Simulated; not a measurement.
# SnI3 (Pm-3m): equation of state with a fit

Where is the equilibrium volume of SnI3 (Pm-3m), and how stiff is it? Aim: an equation of state with a fit, for SnI3 (Pm-3m), run from a script.

Computed with an electronic-structure code, driven from Python. Level of theory: DFT r2SCAN, plane waves, PAW.

## 1. The structure

The structure is cubic, space group Pm-3m (No. 221). Conventional cell: a = 6.015 Å, b = 6.015 Å, c = 6.015 Å, α = 90.00°, β = 90.00°, γ = 90.00°. Around Sn (site symmetry m-3m) lie 6 I at 3.01 Å. Around I (site symmetry 4/mmm) lie 2 Sn at 3.01 Å.

The script holds or builds the structure itself.

## 2. The code

Contents of sni3_eos.py:

```python
"""Energy against volume for SnI3, with a fit."""

import dft as az
import numpy as np

VECTORS = np.array([
    [6.015188, 0.0, 0.0],
    [0.0, 6.015188, 0.0],
    [0.0, 0.0, 6.015188],
])
SITES = [
    ("Sn", [0.0, 0.0, 0.0]),
    ("I", [0.5, 0.0, 0.0]),
    ("I", [0.0, 0.0, 0.5]),
    ("I", [0.0, 0.5, 0.0]),
]


def crystal_on(cell):
    crystal = az.Crystal(lattice=az.Lattice.of(cell))
    for symbol, position in SITES:
        crystal = crystal.atom(symbol, position)
    return crystal


def main() -> None:
    # uniform scaling of the cell
    volumes, energies, pressures = [], [], []
    for scale in np.linspace(0.95, 1.07, 5):
        cell = VECTORS * scale ** (1 / 3)
        calc = (
            crystal_on(cell).calculation()
            .functional("r2SCAN")
            .basis(39 * az.Ry)
            .occupations("fermi_dirac", width=0.1)
            .kpoints(4, 4, 4)
            .stress()
        )
        summary = calc.run(threads=1).report
        volumes.append(abs(np.linalg.det(cell)) / len(SITES))
        energies.append(summary["free_energy_ev"] / len(SITES))
        pressures.append(np.trace(summary["stress_gpa"]) / 3)
        print(f"V = {volumes[-1]:8.4f} A^3/atom  F = {energies[-1]:.5f} eV/atom  P = {pressures[-1]:8.3f} GPa")

    # third-order Birch-Murnaghan: a cubic in V^(-2/3)
    x = np.array(volumes) ** (-2 / 3)
    poly = np.polynomial.Polynomial.fit(x, energies, 3).convert()
    roots = poly.deriv().roots()
    x0 = min((r.real for r in roots if abs(r.imag) < 1e-9 and poly.deriv(2)(r.real) > 0), key=lambda r: abs(r - x.mean()))
    v0 = x0 ** -1.5
    b0 = 4 / 9 * poly.deriv(2)(x0) * v0 ** (-7 / 3) * 160.21766
    b1 = 4 + 2 / 3 * x0 * poly.deriv(3)(x0) / poly.deriv(2)(x0)
    print(f"V0 = {v0:.4f} A^3/atom, B0 = {b0:.1f} GPa, dB/dP = {b1:.2f}")


if __name__ == "__main__":
    main()
```

## 3. The calls as engine input

The engine receives this input (first run):

```yaml
crystal:
  lattice:
    - [5.913215961480353, 0.0, 0.0]
    - [0.0, 5.913215961480353, 0.0]
    - [0.0, 0.0, 5.913215961480353]
  atoms:
    - { symbol: Sn, position: [0.0, 0.0, 0.0] }
    - { symbol: I, position: [0.5, 0.0, 0.0] }
    - { symbol: I, position: [0.0, 0.0, 0.5] }
    - { symbol: I, position: [0.0, 0.5, 0.0] }
basis:
  ecutwfc: 530.622031796766
kpoints:
  mp_grid:
    grid: [4, 4, 4]
hamiltonian:
  xc: r2scan
scf:
  occupations:
    method: fermi_dirac
    width: 0.1
output:
  stress: true
```

## 4. Running it

Run with:

```bash
> python sni3_eos.py
```

Log:

```text
V =  51.6906 A^3/atom  F = -7155.95247 eV/atom  P =    0.465 GPa
V =  53.3229 A^3/atom  F = -7155.95390 eV/atom  P =   -0.161 GPa
V =  54.9552 A^3/atom  F = -7155.94961 eV/atom  P =   -0.664 GPa
V =  56.5876 A^3/atom  F = -7155.94072 eV/atom  P =   -1.065 GPa
V =  58.2199 A^3/atom  F = -7155.92820 eV/atom  P =   -1.382 GPa
V0 = 52.8668 A^3/atom, B0 = 19.3 GPa, dB/dP = 6.13
```

Run time: 51 s. Hardware: 1 thread of Arm Neoverse V2, shared host; peak memory 1 GiB.

## 5. Inputs of later runs

The engine's inputs for some of the other runs:

Run 2, against run 1:

```diff
@@ -3,3 +3,3 @@
-    - [5.913215961480353, 0.0, 0.0]
-    - [0.0, 5.913215961480353, 0.0]
-    - [0.0, 0.0, 5.913215961480353]
+    - [5.974816394318316, 0.0, 0.0]
+    - [0.0, 5.974816394318316, 0.0]
+    - [0.0, 0.0, 5.974816394318316]
```

Run 3, against run 1:

```diff
@@ -3,3 +3,3 @@
-    - [5.913215961480353, 0.0, 0.0]
-    - [0.0, 5.913215961480353, 0.0]
-    - [0.0, 0.0, 5.913215961480353]
+    - [6.035172160094972, 0.0, 0.0]
+    - [0.0, 6.035172160094972, 0.0]
+    - [0.0, 0.0, 6.035172160094972]
```

Run 4, against run 1:

```diff
@@ -3,3 +3,3 @@
-    - [5.913215961480353, 0.0, 0.0]
-    - [0.0, 5.913215961480353, 0.0]
-    - [0.0, 0.0, 5.913215961480353]
+    - [6.094344287946284, 0.0, 0.0]
+    - [0.0, 6.094344287946284, 0.0]
+    - [0.0, 0.0, 6.094344287946284]
```

## 6. Run by run

From the records of these 5 runs:

| run | volume (Å³/atom) | energy from run 2 (meV/atom) | pressure (GPa) | SCF cycles | CPU time (s) |
| --- | --- | --- | --- | --- | --- |
| 1 | 51.691 | 1.43 | 0.46 | 6 | 9.2 |
| 2 | 53.323 | 0.00 | -0.16 | 7 | 10 |
| 3 | 54.955 | 4.30 | -0.66 | 7 | 9.9 |
| 4 | 56.588 | 13.18 | -1.06 | 7 | 10 |
| 5 | 58.220 | 25.71 | -1.38 | 7 | 10 |

Energies are free energies F = E - TS of the smeared occupations. 

## 7. Outcome

| quantity | value |
| --- | --- |
| runs compared | 5 |
| range of energy | 25.71 meV/atom |
| lowest point, volume (Å³/atom) | 53.323 |
| equilibrium volume (fit) | 52.87 Å³/atom |
| bulk modulus (fit) | 19 GPa |

A third-order Birch-Murnaghan fit through the 5 points (the script's own form may differ a little) has its minimum at 52.87 Å³ an atom, 2.8 % below the typed cell, with a bulk modulus of 19 GPa and dB/dP = 6.1. From that minimum the energy rises by 1.7 meV an atom on the compressed side and 25.9 meV on the expanded side. The window is off centre, so dB/dP is rough. What to keep in mind:
- Total energies depend on the potentials; only differences at equal settings carry meaning.
- The cell holds an odd number of electrons and is run without spin, so a magnetic state may lie lower.
- The mesh is modest for a metal, so energies are good to some meV an atom at best, and derived values to several per cent.
- A Fermi-Dirac width this large means warm electrons, whose thermal share enters the free energy.
- This cell is a computed structure, which may not be the phase found in nature.
